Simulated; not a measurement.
# PIr2: from the listed structure to its properties

Aim: for PIr2, find the equilibrium cell and compute bands, density of states and charges.

The COD entry's cell or inner coordinates are ideal or old and differ from later refinements, so a difference from it is no clean test against experiment.

Computed with an electronic-structure code (DFT LDA, scalar-relativistic, plane waves, PAW, unless a step's input says otherwise).

### 1 Starting point

The structure is cubic, space group Fm-3m (No. 225). Conventional cell: a = 5.535 Å, b = 5.535 Å, c = 5.535 Å, α = 90.00°, β = 90.00°, γ = 90.00°. Around P (site symmetry m-3m) lie 8 Ir at 2.40 Å. Around Ir (site symmetry -43m) lie 4 P at 2.40 Å.

As a file:

```
P Ir
1.0
     0.00000    2.76750    2.76750
     2.76750    0.00000    2.76750
     2.76750    2.76750    0.00000
P Ir
1 2
Direct
  0.00000 0.00000 0.00000
  0.25000 0.25000 0.25000
  0.75000 0.75000 0.75000
```

Source of the structure: the Crystallography Open Database.

### 2 Probe: one point at the start

File input.yaml:

```yaml
crystal:
  lattice:
    - [0.0, 2.7675, 2.7675]
    - [2.7675, 0.0, 2.7675]
    - [2.7675, 2.7675, 0.0]
  atoms:
    - { symbol: P, position: [0.0, 0.0, 0.0] }
    - { symbol: Ir, position: [0.25, 0.25, 0.25] }
    - { symbol: Ir, position: [0.75, 0.75, 0.75] }
basis:
  ecutwfc: 420
kpoints:
  mp_grid: { grid: [6, 6, 6] }
hamiltonian:
  xc: lda
scf:
  occupations: { method: gaussian, width: 0.1 }
output:
  forces: true
  stress: true
  eigenvalues: true
```

Started as:

```sh
dft run input.yaml --threads 1 --pin off --max-ram 2560MiB --backend cpu --events-out ev --progress --plain --runs-dir out
```

What it wrote (excerpt; [...] marks lines left out):

```text
[...]
SCF converged after 6 iterations
Free energy (F): -24054.050919 eV
[...]
E sigma→0 (E₀):  -24054.046399 eV
Entropy (-TS):   -0.009040 eV (-3.013 meV/atom)
Fermi energy:    20.556291 eV
[...]
--- Forces (eV/Å), atoms counted from 1 ---
  atom   1  P     -0.00000000     0.00000000     0.00000000
  atom   2  Ir     0.00000000     0.00000000    -0.00000000
  atom   3  Ir     0.00000000    -0.00000000    -0.00000000
[...]
--- Stress (GPa, compression-positive) ---
       -4.646629      -0.000000      -0.000000
        0.000000      -4.646629      -0.000000
       -0.000000       0.000000      -4.646629
  P = ⅓ Tr σ = -4.6466 GPa (-46.466 kbar)
--- Band table (eV; the first three rows and the last of 16) ---
  k-point 0: bands = ["-71.8294", "-71.7776", "-28.8233", "-28.8233", "-28.8233", "-28.5390", "-28.5390", "-28.5390", "5.9406", "12.8288", "12.8288", "12.8288", "14.4501", "14.4501", "19.8787", "19.8787", "19.8787", "20.7491", "22.0337", "22.0337", "24.8129", "24.8129", "24.8129", "25.3911"]
[...]
```

Run time: 1.4 s. Hardware: 1 thread of Arm Neoverse V2, shared host; peak memory 0.28 GiB.

The probe gives pressure -4.6 GPa, largest force 0.00 eV/Å, gap on this mesh none (metal). By this gap the next run takes a mesh of 14×14×14.

### 3 Relaxing cell and atoms

input.yaml, as its differences from that of step 2:

```diff
@@ -12,3 +12,3 @@
 kpoints:
-  mp_grid: { grid: [6, 6, 6] }
+  mp_grid: { grid: [14, 14, 14] }
 hamiltonian:
@@ -21 +21,10 @@
   eigenvalues: true
+  write_density: true
+  write_potential: true
+  elf: true
+  volumetric_format: npy
+relax:
+  adjacent_minimum: "off"
+  f_tol: 0.005
+  max_steps: 80
+  cell: { stress_tol: 0.05 }
```

Started as:

```sh
dft run input.yaml --threads 1 --pin off --max-ram 2560MiB --backend cpu --events-out ev --progress --plain --runs-dir out
```

What it wrote:

```text
Warning: RAYON_NUM_THREADS=1 ignored (pool sized by the plan → 1); use --threads N
Engine: dft, aarch64-unknown-linux-gnu
Pseudopotentials: kind: paw
Pseudopotential: P, paw, valence charge 5, recommended cutoff 420 eV (normal), P.paw
Pseudopotential: Ir, paw, valence charge 17, recommended cutoff 420 eV (normal), Ir.paw
Functional definition: SPW92
  exchange = slater_x
  correlation = pw_c
Crystal: 3 atoms, lattice volume = 42.393 Å³
Basis set: ecut = 420 eV, 869 PW (Γ)
Bands: 24, of which v1, the nominal top of the filled ones, is band 20 counted from 1 (19 counted from 0)
Symmetry: 48 space group operations
Space group: Fm-3m (ITA 225), of the structure as read, at distance tolerance 3.5e-5 Å
k-points: 104 of 2744
Non-local potential: P, projectors of the file, l = 0: 2, l = 1: 2, l = 2: 2
Non-local potential: Ir, projectors of the file, l = 0: 3, l = 1: 2, l = 2: 2, l = 3: 1
PAW form: soft (Blöchl's): semilocal exchange-correlation on the pseudo side does not see the compensation charge
PAW frozen core: P, regenerated for the run's functional, and the local potential with it (the file was generated under x = pbe(κ = 0.804, μ = 0.2195149727645171), c = pbe(β = 0.06672455060314922))
PAW frozen core: Ir, regenerated for the run's functional, and the local potential with it (the file was generated under x = pbe(κ = 0.804, μ = 0.2195149727645171), c = pbe(β = 0.06672455060314922))
PAW one-centre angular grid: P, 110 points (default); XC on 64 Gauss nodes
PAW one-centre angular grid: Ir, 590 points (default); XC on 64 Gauss nodes
Initial density: superposition of atomic densities (neutral atoms: chi_scale 0, normalization atom), corrected by the library's trained network
Initial wavefunctions: pseudopotential atomic-orbital guess
Functional: x = slater, c = lda
SCF iter   1: F=—  HF=-24054.075086 eV  |F-HF|=—  |Δ(HF+E_count)|=         —  Δρ=6.09e-3  dr2=7.11e-3  ethr=1.77e-3  ⟨swp⟩=5.1  Hψ=10647  notcnv=0
preconditioner: auto → Kerker (q_TF=auto, 2.691 Å⁻¹)  [metal: Δε(μ)=0.047 eV  Ē_g=8.558 eV  σ=0.100 eV  W_gap=0.26  n_scr=14 (ndim 8)  ℏωp=27.4 eV  f_vac=0.002  D(μ)=0.64/eV (n_scr^D=0)]
SCF iter   2: F=—  HF=-24054.074568 eV  |F-HF|=—  |Δ(HF+E_count)|=   5.19e-4  Δρ=3.34e-3  dr2=1.86e-3  ethr=1.82e-5  ⟨swp⟩=2.1  Hψ=4137  notcnv=0
SCF iter   3: F=—  HF=-24054.074270 eV  |F-HF|=—  |Δ(HF+E_count)|=   2.98e-4  Δρ=4.52e-4  dr2=8.36e-5  ethr=4.78e-6  ⟨swp⟩=1.6  Hψ=3107  notcnv=0
SCF iter   4: F=—  HF=-24054.074246 eV  |F-HF|=—  |Δ(HF+E_count)|=   2.39e-5  Δρ=1.33e-4  dr2=4.51e-6  ethr=2.14e-7  ⟨swp⟩=2.2  Hψ=3355  notcnv=0
iter 5 did not close the SCF: its close was put off for the readings that it lacked (scf_convergence_deferred on its scf_iter line)
SCF iter   5: F=-24054.074245 eV  HF=-24054.074245 eV  |F-HF|=1.48e-9  |Δ(HF+E_count)|=   8.84e-7  Δρ=9.89e-6  dr2=1.93e-8  ethr=1.16e-8  ⟨swp⟩=2.1  Hψ=3401  notcnv=0
SCF iter   6: F=-24054.074245 eV  HF=-24054.074245 eV  |F-HF|=3.09e-10  |Δ(HF+E_count)|=   5.29e-9  Δρ=1.92e-6  dr2=1.42e-9  ethr=4.94e-11  ⟨swp⟩=6.7  Hψ=15639  notcnv=0
SCF 1 converged in 6 iterations: F = -24054.074245 eV  dr2 = 1.42e-9
relax step   1: F+E_penalty+E_count = -24054.07424476 eV  Δ(F+E_penalty+E_count) = +0.000e0 eV  max|allowed force component| = 2.313e-17 eV/Å  Δτ_max = 0.0000 Å  P = -4.915 GPa  Ω = 42.393 Å³  (6 SCF iters, dr2 threshold 1.00e-7 eV, accepted)
Crystal: 3 atoms, lattice volume = 41.464 Å³
Initial density: handed on by an earlier stage of this run
Initial wavefunctions: those handed on with the density
iter 1 solved again at ethr=5.48e-6 eV; its pass at ethr=3.10e-3 eV (dr2=2.14e-3 eV) is discarded
SCF iter   1: F=—  HF=-24054.084244 eV  |F-HF|=—  |Δ(HF+E_count)|=         —  Δρ=1.83e-3  dr2=2.04e-3  ethr=5.48e-6  ⟨swp⟩=1.6  Hψ=12520  notcnv=0
preconditioner: auto → Kerker (q_TF=auto, 2.701 Å⁻¹)  [metal: Δε(μ)=0.045 eV  Ē_g=8.773 eV  σ=0.100 eV  W_gap=0.24  n_scr=14 (ndim 8)  ℏωp=27.7 eV  f_vac=0.000  D(μ)=0.63/eV (n_scr^D=0)]
SCF iter   2: F=—  HF=-24054.083834 eV  |F-HF|=—  |Δ(HF+E_count)|=   4.11e-4  Δρ=1.08e-3  dr2=7.46e-4  ethr=5.24e-6  ⟨swp⟩=1.0  Hψ=2496  notcnv=0
SCF iter   3: F=—  HF=-24054.083603 eV  |F-HF|=—  |Δ(HF+E_count)|=   2.30e-4  Δρ=2.27e-4  dr2=4.04e-5  ethr=1.91e-6  ⟨swp⟩=2.0  Hψ=3423  notcnv=0
SCF iter   4: F=—  HF=-24054.083591 eV  |F-HF|=—  |Δ(HF+E_count)|=   1.26e-5  Δρ=6.64e-5  dr2=1.33e-6  ethr=1.04e-7  ⟨swp⟩=2.0  Hψ=3559  notcnv=0
iter 5 did not close the SCF: its close was put off for the readings that it lacked (scf_convergence_deferred on its scf_iter line)
SCF iter   5: F=-24054.083591 eV  HF=-24054.083591 eV  |F-HF|=7.16e-8  |Δ(HF+E_count)|=   2.05e-8  Δρ=2.17e-5  dr2=2.69e-7  ethr=3.42e-9  ⟨swp⟩=2.5  Hψ=3945  notcnv=0
SCF iter   6: F=-24054.083591 eV  HF=-24054.083591 eV  |F-HF|=5.05e-9  |Δ(HF+E_count)|=   1.13e-8  Δρ=5.39e-6  dr2=1.44e-8  ethr=6.90e-10  ⟨swp⟩=6.5  Hψ=15978  notcnv=0
SCF 2 converged in 6 iterations: F = -24054.083591 eV  dr2 = 1.44e-8
relax step   2: F+E_penalty+E_count = -24054.08359063 eV  Δ(F+E_penalty+E_count) = -9.346e-3 eV  max|allowed force component| = 7.401e-17 eV/Å  Δτ_max = 0.0000 Å  P = +1.949 GPa  Ω = 41.464 Å³  energy of the carried Pulay correction = +3.103e-4 eV  (6 SCF iters, dr2 threshold 3.00e-7 eV, accepted)
Crystal: 3 atoms, lattice volume = 41.723 Å³
iter 1 solved again at ethr=4.11e-7 eV; its pass at ethr=3.10e-3 eV (dr2=1.60e-4 eV) is discarded
SCF iter   1: F=—  HF=-24054.085077 eV  |F-HF|=—  |Δ(HF+E_count)|=         —  Δρ=5.24e-4  dr2=1.71e-4  ethr=4.11e-7  ⟨swp⟩=2.0  Hψ=12112  notcnv=0
preconditioner: auto → Kerker (q_TF=auto, 2.698 Å⁻¹)  [metal: Δε(μ)=0.035 eV  Ē_g=8.711 eV  σ=0.100 eV  W_gap=0.19  n_scr=14 (ndim 8)  ℏωp=27.6 eV  f_vac=0.001  D(μ)=0.63/eV (n_scr^D=0)]
SCF iter   2: F=—  HF=-24054.085042 eV  |F-HF|=—  |Δ(HF+E_count)|=   3.43e-5  Δρ=3.10e-4  dr2=6.35e-5  ethr=4.11e-7  ⟨swp⟩=1.0  Hψ=2496  notcnv=0
SCF iter   3: F=—  HF=-24054.085023 eV  |F-HF|=—  |Δ(HF+E_count)|=   1.90e-5  Δρ=6.30e-5  dr2=3.06e-6  ethr=1.63e-7  ⟨swp⟩=2.0  Hψ=3434  notcnv=0
iter 4 did not close the SCF: its close was put off for the readings that it lacked (scf_convergence_deferred on its scf_iter line)
SCF iter   4: F=-24054.085022 eV  HF=-24054.085023 eV  |F-HF|=3.31e-8  |Δ(HF+E_count)|=   9.15e-7  Δρ=1.86e-5  dr2=1.42e-7  ethr=7.83e-9  ⟨swp⟩=2.0  Hψ=3554  notcnv=0
iter 5 did not close the SCF: its close was put off for the readings that it lacked (scf_convergence_deferred on its scf_iter line)
SCF iter   5: F=-24054.085023 eV  HF=-24054.085023 eV  |F-HF|=8.20e-9  |Δ(HF+E_count)|=   6.67e-9  Δρ=6.00e-6  dr2=1.93e-8  ethr=3.65e-10  ⟨swp⟩=2.1  Hψ=3579  notcnv=0
SCF iter   6: F=-24054.085023 eV  HF=-24054.085023 eV  |F-HF|=3.27e-10  |Δ(HF+E_count)|=   1.23e-9  Δρ=1.40e-6  dr2=9.30e-10  ethr=4.95e-11  ⟨swp⟩=5.9  Hψ=14377  notcnv=0
SCF 3 converged in 6 iterations: F = -24054.085023 eV  dr2 = 9.30e-10
relax step   3: F+E_penalty+E_count = -24054.08502252 eV  Δ(F+E_penalty+E_count) = -1.432e-3 eV  max|allowed force component| = 1.480e-16 eV/Å  Δτ_max = 0.0000 Å  P = -0.061 GPa  Ω = 41.723 Å³  energy of the carried Pulay correction = +2.229e-4 eV  (6 SCF iters, dr2 threshold 3.00e-7 eV, accepted)
Crystal: 3 atoms, lattice volume = 41.715 Å³
iter 1 solved again at ethr=4.04e-10 eV; its pass at ethr=3.10e-3 eV (dr2=1.57e-7 eV) is discarded
SCF iter   1: F=—  HF=-24054.085027 eV  |F-HF|=—  |Δ(HF+E_count)|=         —  Δρ=1.64e-5  dr2=1.68e-7  ethr=4.04e-10  ⟨swp⟩=2.0  Hψ=12090  notcnv=0
preconditioner: auto → Kerker (q_TF=auto, 2.698 Å⁻¹)  [metal: Δε(μ)=0.037 eV  Ē_g=8.713 eV  σ=0.100 eV  W_gap=0.20  n_scr=14 (ndim 8)  ℏωp=27.6 eV  f_vac=0.001  D(μ)=0.63/eV (n_scr^D=0)]
SCF iter   2: F=—  HF=-24054.085027 eV  |F-HF|=—  |Δ(HF+E_count)|=   3.43e-8  Δρ=9.62e-6  dr2=6.12e-8  ethr=4.04e-10  ⟨swp⟩=1.0  Hψ=2496  notcnv=0
iter 3 did not close the SCF: its close was put off for the readings that it lacked (scf_convergence_deferred on its scf_iter line)
SCF iter   3: F=-24054.085027 eV  HF=-24054.085027 eV  |F-HF|=1.42e-9  |Δ(HF+E_count)|=   1.84e-8  Δρ=1.85e-6  dr2=2.61e-9  ethr=1.57e-10  ⟨swp⟩=2.0  Hψ=3434  notcnv=0
iter 4 did not close the SCF: its close was put off for the readings that it lacked (scf_convergence_deferred on its scf_iter line)
SCF iter   4: F=-24054.085027 eV  HF=-24054.085027 eV  |F-HF|=4.37e-11  |Δ(HF+E_count)|=  8.51e-10  Δρ=5.71e-7  dr2=1.45e-10  ethr=6.70e-12  ⟨swp⟩=2.0  Hψ=3557  notcnv=0
iter 5 did not close the SCF: its close was put off for the readings that it lacked (scf_convergence_deferred on its scf_iter line)
SCF iter   5: F=-24054.085027 eV  HF=-24054.085027 eV  |F-HF|=7.28e-12  |Δ(HF+E_count)|=    0.00e0  Δρ=1.86e-7  dr2=1.88e-11  ethr=1.00e-12  ⟨swp⟩=1.6  Hψ=3101  notcnv=0
SCF iter   6: F=-24054.085027 eV  HF=-24054.085027 eV  |F-HF|=0.00e0  |Δ(HF+E_count)|=  1.46e-11  Δρ=5.26e-8  dr2=1.39e-12  ethr=1.00e-12  ⟨swp⟩=4.4  Hψ=10649  notcnv=0
SCF 4 converged in 6 iterations: F = -24054.085027 eV  dr2 = 1.39e-12
relax step   4: F+E_penalty+E_count = -24054.08502669 eV  Δ(F+E_penalty+E_count) = -4.171e-6 eV  max|allowed force component| = 7.093e-17 eV/Å  Δτ_max = 0.0000 Å  P = -0.001 GPa  Ω = 41.715 Å³  energy of the carried Pulay correction = +2.256e-4 eV  (6 SCF iters, accepted)
Initial wavefunctions: pseudopotential atomic-orbital guess (no wavefunctions were taken with the density)
iter 1 solved again at ethr=1.71e-7 eV; its pass at ethr=3.10e-3 eV (dr2=6.66e-5 eV) is discarded
SCF iter   1: F=—  HF=-24054.084797 eV  |F-HF|=—  |Δ(HF+E_count)|=         —  Δρ=3.45e-5  dr2=7.80e-8  ethr=1.71e-7  ⟨swp⟩=3.3  Hψ=17602  notcnv=0
SCF iter   2: F=—  HF=-24054.084795 eV  |F-HF|=—  |Δ(HF+E_count)|=   1.45e-6  Δρ=1.79e-5  dr2=1.97e-8  ethr=2.00e-10  ⟨swp⟩=2.3  Hψ=4398  notcnv=0
SCF iter   3: F=—  HF=-24054.084795 eV  |F-HF|=—  |Δ(HF+E_count)|=  5.93e-10  Δρ=8.25e-7  dr2=1.18e-10  ethr=5.04e-11  ⟨swp⟩=3.0  Hψ=4509  notcnv=0
iter 4 did not close the SCF: its close was put off for the readings that it lacked (scf_convergence_deferred on its scf_iter line)
SCF iter   4: F=-24054.084795 eV  HF=-24054.084795 eV  |F-HF|=3.64e-12  |Δ(HF+E_count)|=  1.82e-11  Δρ=7.25e-8  dr2=2.71e-12  ethr=1.00e-12  ⟨swp⟩=2.6  Hψ=3528  notcnv=0
iter 5 did not close the SCF: its close was put off for the readings that it lacked (scf_convergence_deferred on its scf_iter line)
SCF iter   5: F=-24054.084795 eV  HF=-24054.084795 eV  |F-HF|=0.00e0  |Δ(HF+E_count)|=  7.28e-12  Δρ=2.05e-8  dr2=2.84e-13  ethr=1.00e-12  ⟨swp⟩=1.0  Hψ=2496  notcnv=0
iter 6 did not close the SCF: its close was put off for the readings that it lacked (scf_convergence_deferred on its scf_iter line)
SCF iter   6: F=-24054.084795 eV  HF=-24054.084795 eV  |F-HF|=7.28e-12  |Δ(HF+E_count)|=  7.28e-12  Δρ=5.20e-9  dr2=1.95e-14  ethr=1.00e-12  ⟨swp⟩=1.0  Hψ=2496  notcnv=0
iter 7 did not close the SCF: its close was put off for the readings that it lacked (scf_convergence_deferred on its scf_iter line)
SCF iter   7: F=-24054.084795 eV  HF=-24054.084795 eV  |F-HF|=7.28e-12  |Δ(HF+E_count)|=    0.00e0  Δρ=1.57e-9  dr2=1.64e-15  ethr=1.00e-12  ⟨swp⟩=1.0  Hψ=2496  notcnv=0
SCF iter   8: F=-24054.084795 eV  HF=-24054.084795 eV  |F-HF|=0.00e0  |Δ(HF+E_count)|=  7.28e-12  Δρ=2.80e-10  dr2=2.06e-17  ethr=1.00e-12  ⟨swp⟩=2.1  Hψ=6677  notcnv=0
SCF 5 converged in 8 iterations: F = -24054.084795 eV  dr2 = 2.06e-17
relax step   5: F+E_penalty+E_count = -24054.08479540 eV  Δ(F+E_penalty+E_count) = +2.313e-4 eV  max|allowed force component| = 1.110e-16 eV/Å  Δτ_max = 0.0000 Å  P = +0.003 GPa  Ω = 41.715 Å³  stress off target by 2.86e-3 GPa  SCF on the basis re-selected at this cell (its energy is not comparable with the rows above)  (8 SCF iters)
basis re-selected at this cell: Δ(F+E_penalty+E_count) = +2.313e-4 eV, ΔP = +0.003 GPa vs the last step (what re-selecting the basis moved, of the pressure what is left beyond the Pulay correction that the steps carried, after the strain that the cell walked since its last selection, with what the two solves' SCF thresholds leave and, on support functions, any second-order correction that the steps lacked; it is no measure of the basis error at this ecutwfc). This SCF's stress stands 2.86e-3 GPa from its target on what of the cell is left free (relax.cell.stress_tol is 5.00e-2 GPa) and its largest allowed force component is 1.11e-16 eV/Å (relax.f_tol is 5.00e-3 eV/Å): within both
SCF converged after 8 iterations
Free energy (F): -24054.084795 eV
Harris-Foulkes:  -24054.084795 eV  (|F-HF|=0.00e0)
Internal energy: -24054.081644 eV  (E = F + TS)
E sigma→0 (E₀):  -24054.083219 eV
Entropy (-TS):   -0.003152 eV (-1.051 meV/atom)
Fermi energy:    20.829613 eV
--- Per-component energies (eV) ---
  E_band       = -257.162773
  E_kinetic    = 1333.668262
  E_local      = -2847.919592  (includes V_loc(G=0)·N_el)
  E_nonlocal   = 193.143896
  E_hartree    = 1108.981538
  E_xc         = -599.149014
  E_vxc        = -667.395472  (∫ρ·V_xc dr)
  E_paw        = -18447.847472  (= ΣΔE_a)
  E_vpaw       = -486.623041  (= ΣTr[D̂ρ^β])
  E_aug_tail   = 0.000099  (compensation charges beyond the density's cutoff)
  E_ewald      = -4795.899916
  E_core_change = 0.940556  (= ΣΔE_core)
  E_smearing   = -0.003152  (= −TS)
  E_closure    = -0.000000  (closes the sum)
  Σ components = -24054.084795   (vs F -24054.084795, Δ=0.00e0)
--- Forces (eV/Å), atoms counted from 1 ---
  atom   1  P     -0.00000000     0.00000000     0.00000000
  atom   2  Ir     0.00000000    -0.00000000    -0.00000000
  atom   3  Ir    -0.00000000     0.00000000     0.00000000
  max |Σ_I F_I| component: 1.10e-30 eV/Å
--- Stress (GPa, compression-positive) ---
        0.002857       0.000000       0.000000
        0.000000       0.002857       0.000000
        0.000000       0.000000       0.002857
  P = ⅓ Tr σ = 0.0029 GPa (0.029 kbar)
--- Band table (eV; the first three rows and the last of 104) ---
  k-point 0: bands = ["-71.4583", "-71.4023", "-28.4655", "-28.4655", "-28.4655", "-28.1645", "-28.1645", "-28.1645", "6.2196", "13.0991", "13.0991", "13.0991", "14.7228", "14.7228", "20.2835", "20.2835", "20.2835", "21.2141", "22.4946", "22.4946", "25.3150", "25.3150", "25.3150", "25.8536"]
  k-point 1: bands = ["-71.4576", "-71.4030", "-28.4623", "-28.4619", "-28.4619", "-28.1691", "-28.1685", "-28.1685", "6.2874", "13.0708", "13.1440", "13.1440", "14.7816", "14.7816", "20.1354", "20.1919", "20.1919", "21.3864", "22.2004", "22.2004", "24.7579", "25.2367", "25.2367", "25.9450"]
  k-point 2: bands = ["-71.4555", "-71.4051", "-28.4531", "-28.4513", "-28.4513", "-28.1825", "-28.1802", "-28.1802", "6.4835", "13.0024", "13.2753", "13.2753", "14.9574", "14.9574", "19.7389", "19.9224", "19.9224", "21.5306", "21.5306", "21.8656", "23.5068", "25.2000", "25.2000", "26.1680"]
  k-point 103: bands = ["-71.4323", "-71.4282", "-28.5394", "-28.5269", "-28.3641", "-28.2798", "-28.1179", "-28.1097", "8.3136", "12.7981", "13.4924", "15.1261", "16.2678", "16.4560", "16.6761", "18.1494", "18.3772", "18.9489", "19.4372", "19.8816", "22.6843", "22.6924", "27.7827", "28.5169"]
--- Relaxed structure (4 steps of the walk, 4 accepted, 1 SCFs on fresh bases) ---
  F+E_penalty+E_count = -24054.08479540 eV   max|allowed force component| = 1.110e-16 eV/Å   (the final SCF, on the basis selected at the relaxed cell)
  cell:  # Å, volume = 41.7155 Å³
    - [2.7387624676813798e-34, 2.752680333227343, 2.752680333227343]
    - [2.752680333227343, -5.3889530386971915e-34, 2.752680333227343]
    - [2.752680333227343, 2.752680333227343, -3.6692649775949303e-34]
  atoms:
    - { symbol: P, position: [-1.932780304961784e-34, 2.6220449800552033e-34, 1.2278093357820993e-34] }
    - { symbol: Ir, position: [0.25, 0.25, 0.25] }
    - { symbol: Ir, position: [0.75, 0.75, 0.75] }
```

It took 25 s on 1 thread of Arm Neoverse V2, shared host; peak memory 0.37 GiB.

The steps of the relaxation:

| step | E - E(step 1) (eV/cell) | largest force component (eV/Å) | pressure (GPa) | volume (Å³) |
| --- | --- | --- | --- | --- |
| 1 | 0.0000 | 0.0000 | -4.91 | 42.39 |
| 2 | -0.0093 | 0.0000 | 1.95 | 41.46 |
| 3 | -0.0108 | 0.0000 | -0.06 | 41.72 |
| 4 | -0.0108 | 0.0000 | 0.00 | 41.72 |
| 5 | -0.0105 | 0.0000 | 0.00 | 41.72 |

Step 1 is the start. Step 5 repeats the geometry before it on a plane-wave basis chosen anew for that cell, so its energy need not be comparable with the rows above.

Lengths and angles in the start's conventional setting:

|  | before | after | change |
| --- | --- | --- | --- |
| a (Å) | 5.535 | 5.505 | -0.5 % |
| b (Å) | 5.535 | 5.505 | -0.5 % |
| c (Å) | 5.535 | 5.505 | -0.5 % |
| volume (Å³/atom) | 14.13 | 13.91 | -1.6 % |
| shortest distance (Å) | 2.397 | 2.384 | -0.5 % |
| space group (0.01 Å) | Fm-3m | Fm-3m | same |

The run keeps the 48 symmetry operations of the start, so it could not have lowered the symmetry.

Axes a, b and c in the maps are those of this run's conventional cell (a, b, c = 5.505, 5.505, 5.505 Å).

Density in a lattice plane of the grid's cell (edges 5.51 and 5.51 Å, at 0.250 of the third edge), which holds Ir.

Ten even steps from '0' (0.22 e/Å³) to '9' (8.95 e/Å³):
```
000000000000000000000000
000001110000000001110000
000135553100000135553100
000268986200000268986200
001379997310001379997310
000268986200000268986200
000135553100000135553100
000001110000000001110000
000000000000000000000000
000000000000000000000000
000000000000000000000000
000001110000000001110000
000135553100000135553100
000268986200000268986200
001379997310001379997310
000268986200000268986200
000135553100000135553100
000001110000000001110000
000000000000000000000000
000000000000000000000000
```
Columns run along the first of these edges and rows up along the second, over one cell in 24 and 20 even steps from the bottom left corner. Atoms in the plane (fractional): Ir at (0.25, 0.25), Ir at (0.75, 0.75), Ir at (0.25, 0.75), Ir at (0.75, 0.25).

ELF in the same plane.

Values, 12 rows by 12 columns:
```
0.28 0.27 0.30 0.32 0.30 0.27 0.28 0.27 0.30 0.32 0.30 0.27
0.33 0.30 0.62 0.62 0.62 0.30 0.33 0.30 0.62 0.62 0.62 0.30
0.35 0.32 0.62 0.28 0.62 0.32 0.35 0.32 0.62 0.28 0.62 0.32
0.33 0.30 0.62 0.62 0.62 0.30 0.33 0.30 0.62 0.62 0.62 0.30
0.28 0.27 0.30 0.32 0.30 0.27 0.28 0.27 0.30 0.32 0.30 0.27
0.25 0.28 0.33 0.35 0.33 0.28 0.25 0.28 0.33 0.35 0.33 0.28
0.28 0.27 0.30 0.32 0.30 0.27 0.28 0.27 0.30 0.32 0.30 0.27
0.33 0.30 0.62 0.62 0.62 0.30 0.33 0.30 0.62 0.62 0.62 0.30
0.35 0.32 0.62 0.28 0.62 0.32 0.35 0.32 0.62 0.28 0.62 0.32
0.33 0.30 0.62 0.62 0.62 0.30 0.33 0.30 0.62 0.62 0.62 0.30
0.28 0.27 0.30 0.32 0.30 0.27 0.28 0.27 0.30 0.32 0.30 0.27
0.25 0.28 0.33 0.35 0.33 0.28 0.25 0.28 0.33 0.35 0.33 0.28
```
Columns run along the first of these edges and rows up along the second, over one cell in 12 and 12 even steps from the bottom left corner. Atoms in the plane (fractional): Ir at (0.25, 0.25), Ir at (0.75, 0.75), Ir at (0.25, 0.75), Ir at (0.75, 0.25).

Both are smooth fields of the valence electrons: close to the nuclei they are not physical.

Outside the cores ELF peaks at 0.72 on the P–Ir line, 0.8 Å from P.

[end of part 1 of 2]
